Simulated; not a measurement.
# InPd: a relaxation

Aim: a sound relaxation of InPd. The structure is shown as the input types it.

Computed with an electronic-structure code (DFT, r2SCAN, PAW with the program's default frozen-core files, scalar-relativistic; relaxation of cell and atoms, unless a step's input says otherwise).

**1. The system as given**

It takes space group Pm-3m (No. 221, cubic). The conventional cell has a = 3.272 Å, b = 3.272 Å, c = 3.272 Å, α = 90.00°, β = 90.00°, γ = 90.00°. In (site symmetry m-3m) has 8 Pd at 2.83 Å as nearest neighbours. Pd (site symmetry m-3m) is surrounded by 8 In at 2.83 Å.

As a file:

```
In Pd
1.0
     3.27188    0.00000    0.00000
     0.00000    3.27188    0.00000
     0.00000    0.00000    3.27188
In Pd
1 1
Direct
  0.00000 0.00000 0.00000
  0.50000 0.50000 0.50000
```

**2. Running it**

Contents of input.yaml:

```yaml
crystal:
  lattice:
    - [3.27188478, 0.0, 0.0]
    - [0.0, 3.27188478, 0.0]
    - [0.0, 0.0, 3.27188478]
  atoms:
    - { symbol: In, position: [0.0, 0.0, 0.0], spin: 2.0 }
    - { symbol: Pd, position: [0.5, 0.5, 0.5] }
kpoints:
  mp_grid: { grid: [10, 10, 10] }
scf:
  occupations: { method: fermi_dirac, width: 0.08 }
  max_iter: 100
hamiltonian:
  xc: r2scan
  pseudopotentials: { kind: paw }
relax:
  f_tol: 0.002
  max_steps: 80
  cell: {}
output:
  forces: true
  stress: true
```

Run with:

```bash
> dft run input.yaml --threads 1 --pin off --max-ram 3072MiB --backend cpu --events-out ev --progress --plain --runs-dir out
```

The log of the run:

```text
Error: inconsistent input (magnetization.spin_polarized): false but per-atom `spin:`, `per_species`, `initial_magnetization`, `magnetic_field`, or `spin_locking` is set
```

It took 0.02 s on 1 thread of Arm Neoverse V2, shared host; peak memory 0.031 GiB.

**3. Diagnosis**

The program refused the input before any cycle. The line that matters: «inconsistent input (magnetization.spin_polarized): false but per-atom `spin:`, `per_species`, `initial_magnetization`, `magnetic_field`, or `spin_locking` is set»

The atoms carry spins in the input while the run has one spin channel.

What to do: make the spin settings agree.

**4. Again, with the input mended**

Besides the cure, the input differs in scf.max_iter.

input.yaml: that of step 2 with these lines changed.

```diff
@@ -6,3 +6,3 @@
   atoms:
-    - { symbol: In, position: [0.0, 0.0, 0.0], spin: 2.0 }
+    - { symbol: In, position: [0.0, 0.0, 0.0] }
     - { symbol: Pd, position: [0.5, 0.5, 0.5] }
@@ -12,3 +12,2 @@
   occupations: { method: fermi_dirac, width: 0.08 }
-  max_iter: 100
 hamiltonian:
```

Run with:

```bash
> dft run input.yaml --threads 1 --pin off --max-ram 3072MiB --backend cpu --events-out ev --progress --plain --runs-dir out
```

From the output:

```text
[...]
Basis set: ecut = 500 eV, 895 PW (Γ), exchange–correlation on 96×96×96 points (64 copies of the dense FFT grid, shifted against one another)
[...]
k-points: 56 of 1000
[...]
SCF iter   1: F=—  HF=-12598.703950 eV  |F-HF|=—  |Δ(HF+E_count)|=         —  Δρ=1.34e-2  dr2=5.32e-2  dr2_τ=1.14e-2  ethr=1.77e-3  ⟨swp⟩=5.6  Hψ=5088  notcnv=0
preconditioner: auto → none  [metal: Δε(μ)=0.038 eV  Ē_g=15.292 eV  σ=0.080 eV  W_gap=0.12  n_scr=6 (ndim 8)  ℏωp=30.1 eV  f_vac=0.000  D(μ)=0.79/eV (n_scr^D=6)  sad-step TF]
SCF iter   2: F=—  HF=-12598.707769 eV  |F-HF|=—  |Δ(HF+E_count)|=   3.82e-3  Δρ=6.44e-3  dr2=7.15e-3  dr2_τ=7.86e-4  ethr=1.71e-4  ⟨swp⟩=2.1  Hψ=1838  notcnv=0  defer=8
[...]
relax step   1: F+E_penalty+E_count = -12598.70622313 eV  Δ(F+E_penalty+E_count) = +0.000e0 eV  max|allowed force component| = 2.784e-29 eV/Å  Δτ_max = 0.0000 Å  P = -0.428 GPa  Ω = 35.026 Å³  (7 SCF iters, dr2 threshold 1.00e-7 eV, accepted)
[...]
relax step   2: F+E_penalty+E_count = -12598.70629053 eV  Δ(F+E_penalty+E_count) = -6.740e-5 eV  max|allowed force component| = 6.942e-29 eV/Å  Δτ_max = 0.0000 Å  P = +0.663 GPa  Ω = 34.739 Å³  energy of the carried Pulay correction = +2.687e-4 eV  (7 SCF iter
[...]
relax step   3: F+E_penalty+E_count = -12598.70648219 eV  Δ(F+E_penalty+E_count) = -2.591e-4 eV  max|allowed force component| = 9.466e-30 eV/Å  Δτ_max = 0.0000 Å  P = -0.005 GPa  Ω = 34.913 Å³  energy of the carried Pulay correction = +1.057e-4 eV  (9 SCF iter
[...]
SCF iter   4: F=—  HF=-12598.706380 eV  |F-HF|=—  |Δ(HF+E_count)|=   1.71e-9  Δρ=6.14e-7  dr2=2.37e-11  dr2_τ=3.49e-11  ethr=8.05e-12  ⟨swp⟩=2.0  Hψ=1922  notcnv=0
SCF iter   5: F=-12598.706380 eV  HF=-12598.706380 eV  |F-HF|=1.82e-12  |Δ(HF+E_count)|=  6.73e-11  Δρ=1.37e-7  dr2=1.56e-12  dr2_τ=1.30e-12  ethr=1.00e-12  ⟨swp⟩=5.2  Hψ=4328  notcnv=0
[...]
relax step   4: F+E_penalty+E_count = -12598.70638015 eV  Δ(F+E_penalty+E_count) = +1.020e-4 eV  max|allowed force component| = 1.920e-29 eV/Å  Δτ_max = 0.0000 Å  P = -0.007 GPa  Ω = 34.913 Å³  stress off target by 7.00e-3 GPa  SCF on the basis re-selected at 
[...]
SCF converged after 5 iterations
Free energy (F): -12598.706380 eV
[...]
E sigma→0 (E₀):  -12598.698404 eV
[...]
Fermi energy:    16.863120 eV
[...]
  P = ⅓ Tr σ = -0.0070 GPa (-0.070 kbar)
--- Relaxed structure (3 steps of the walk, 2 accepted, 1 SCFs on fresh bases) ---
[...]
```

Run time: 15 s. Hardware: 1 thread of Arm Neoverse V2, shared host; peak memory 0.41 GiB.

**5. What came out**

```
                           quantity                              value
                          first try                            refused
                              cause  moments without spin polarisation
                         second try                          converged
energy (zero set by the potentials)                     -12598.7064 eV
                           pressure                          -0.01 GPa
                    gap on the mesh          none (metal on this mesh)
                      largest force                         0.000 eV/Å
```

What this shows: The mended input goes through.
